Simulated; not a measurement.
**Si(NMeEt)2Me2 (C8H22N2Si): reading failed and doubtful runs**

1 input was typed for Si(NMeEt)2Me2 (C8H22N2Si). Each is run as it stands; the log then has to tell whether the result can be used.

The runs use an electronic-structure code, Gaussian basis; the settings change from run to run.

4 further runs of the same task are left out: 2 that didn't finish, 2 set aside as unsound or not needed. Runs told in other sessions of the task aren't counted.

**1. The molecule**

The structure was relaxed beforehand with PBE-D4/def2-SVP.

33 atoms, charge 0, spin multiplicity 1.

Atoms are counted from 1 here; the program's logs count them from 0.

Bond lengths: Si1–N2 1.761 Å, Si1–N14 1.761 Å, Si1–C26 1.892 Å, Si1–C30 1.891 Å, N2–C3 1.452 Å, N2–C4 1.455 Å, C3–H6 1.116 Å, C3–H7 1.118 Å, C3–H8 1.109 Å, C4–C5 1.535 Å, C4–H9 1.117 Å, C4–H10 1.110 Å, C5–H11 1.110 Å, C5–H12 1.110 Å, C5–H13 1.109 Å, N14–C15 1.452 Å, N14–C16 1.456 Å, C15–H18 1.116 Å and more. Angles: N2–Si1–N14 106.0°, N2–Si1–C26 107.5°, N2–Si1–C30 113.4°, N14–Si1–C26 113.5°, N14–Si1–C30 107.4°, C26–Si1–C30 109.3°, Si1–N2–C3 118.8°, Si1–N2–C4 123.9°, C3–N2–C4 115.2°, N2–C3–H6 111.1°, N2–C3–H7 114.1°, N2–C3–H8 109.6°, H6–C3–H7 106.9°, H6–C3–H8 107.3°, H7–C3–H8 107.6°, N2–C4–C5 115.2°, N2–C4–H9 108.5°, N2–C4–H10 109.0° and more.

**2. Try 1**

Contents of in.yaml:

```yaml
crystal:
  periodic: [false, false, false]
  atoms:
    - {symbol: Si, position_ang: [-0.294338, 0.106048, -0.316713]}
    - {symbol: N, position_ang: [-0.441060, -0.180882, 1.729813]}
    - {symbol: C, position_ang: [0.682337, -0.930059, 2.068784]}
    - {symbol: C, position_ang: [-1.121721, 0.853298, 2.389843]}
    - {symbol: C, position_ang: [-2.318064, 0.312026, 2.859048]}
    - {symbol: H, position_ang: [0.963166, -0.397689, 3.068049]}
    - {symbol: H, position_ang: [-0.248689, -1.882961, 2.494484]}
    - {symbol: H, position_ang: [1.326764, -1.446456, 1.376224]}
    - {symbol: H, position_ang: [-0.553715, 1.267934, 3.394349]}
    - {symbol: H, position_ang: [-1.165880, 1.936613, 1.790557]}
    - {symbol: H, position_ang: [-3.210824, 0.666092, 3.506225]}
    - {symbol: H, position_ang: [-3.008395, 0.115954, 1.815731]}
    - {symbol: H, position_ang: [-2.223003, -0.944623, 3.364092]}
    - {symbol: N, position_ang: [1.477101, -0.247412, -0.730703]}
    - {symbol: C, position_ang: [2.491035, 0.911262, -0.186410]}
    - {symbol: C, position_ang: [1.779468, -1.014966, -2.001590]}
    - {symbol: C, position_ang: [1.747867, -0.335024, -3.251131]}
    - {symbol: H, position_ang: [3.397692, 0.407144, -0.216096]}
    - {symbol: H, position_ang: [2.572928, 1.765684, -1.225672]}
    - {symbol: H, position_ang: [2.089339, 1.258038, 0.674912]}
    - {symbol: H, position_ang: [2.753839, -1.336694, -1.728322]}
    - {symbol: H, position_ang: [1.078522, -1.689804, -2.025968]}
    - {symbol: H, position_ang: [2.110791, -0.852605, -4.072983]}
    - {symbol: H, position_ang: [0.420359, -0.004058, -3.640930]}
    - {symbol: H, position_ang: [2.197077, 0.663469, -3.230097]}
    - {symbol: C, position_ang: [-1.383519, 1.757233, -0.921889]}
    - {symbol: H, position_ang: [-2.338612, 1.791321, -0.735417]}
    - {symbol: H, position_ang: [-1.057232, 1.666189, -1.894249]}
    - {symbol: H, position_ang: [-0.554723, 2.630256, -0.373795]}
    - {symbol: C, position_ang: [-1.270921, -1.516534, -0.983851]}
    - {symbol: H, position_ang: [-2.186806, -1.252619, -0.594045]}
    - {symbol: H, position_ang: [-0.733633, -2.320258, -0.544111]}
    - {symbol: H, position_ang: [-1.480607, -1.649661, -2.018917]}
basis:
  gaussian: {orbitals: def2-mTZVPP}
hamiltonian: {xc: {name: PBE-QIDH}}
scf: {lower_state_search: off}
relax: {f_tol: 0.001, max_steps: 1}
```

Run with:

```console
> dft run in.yaml --threads 4 --pin off --events-out ev --progress --plain --max-ram 6963MiB
```

The program printed:

```text
Functional definition: PBE-QIDH
  name "PBE-QIDH"
  cite "Brémond, Sancho-García, Pérez-Jiménez & Adamo, J. Chem. Phys. 141, 031101 (2014) doi:10.1063/1.4890314"
  cite "Perdew, Burke & Ernzerhof, Phys. Rev. Lett. 77, 3865 (1996) doi:10.1103/PhysRevLett.77.3865"
  parameter a = 3^(-1/3)
  parameter c = 1/3
  exchange = (1 - a)*pbe_x + a*exact_x
  correlation = (1 - c)*pbe_c + c*(mp2_os + mp2_ss)
these checks for a lower state are left out or cut short: starts, cluster_reference, orbital_swaps, neighbouring_geometries, increment
3408 factors; integrals over basis functions are off by at most 3.5e-4 eV
mean field evaluation 1: about -19452.9983 eV, gradient 7.0e1 eV
mean field evaluation 2: about -19453.2523 eV, gradient 7.0e1 eV
mean field evaluation 4: about -19464.6417 eV, gradient 1.0e1 eV
mean field evaluation 8: about -19464.8962 eV, gradient 5.7e-1 eV
mean field evaluation 16: about -19464.8972 eV, gradient 3.2e-4 eV
mean field -19464.89721960 eV, -715.3217790391 hartree, gradient 5.0e-6 eV, S^2 0.000000; 0 other end points of the search recorded, 0 dependent functions left out
15 core orbitals not correlated: weight in the atoms' cores, before any rotation towards them, 1.000 or more for the frozen orbitals, at most 0.000 for the correlated occupied ones
reference -19464.89723709 eV, -715.3217796817 hartree; 34, 34 occupied and 288, 288 virtual orbitals, 3408 factors
second order -54.39393633 eV of doubles, -0.00000000 eV of singles
the calculation of the forces begins
relax step   1: F+E_penalty+E_count = -19483.02853171 eV  Δ(F+E_penalty+E_count) = +0.000e0 eV  max|allowed force component| = 1.030e1 eV/Å  Δτ_max = 0.0000 Å  (52 SCF iters, accepted)
Error: geometry relaxation did not converge after 1 steps: max|allowed force component| = 1.03e1 eV/Å (threshold 1.0e-3). Raise `relax.max_steps` over both its present limit and 1, loosen `relax.f_tol`, or start from a geometry closer to equilibrium. Where this run's directory can be resumed (`checkpoint.write`), a resume goes on for up to `relax.max_steps` more
```

It took 1.9 min on 4 threads of Arm Neoverse V1, shared host; peak memory 2.5 GiB.

What is wrong: It stopped unconverged. The relaxation is allowed too few steps for its threshold. The start was also shaken off the relaxed geometry, so there is far to go. Fix: raise relax.max_steps.

**3. Summary**

| try | level | ended | cause | time |
| --- | --- | --- | --- | --- |
| 1 | PBE-QIDH/def2-mTZVPP | not converged | the relaxation is allowed too few steps for its threshold | 1.9 min |

**Reading.** 1 not converged.
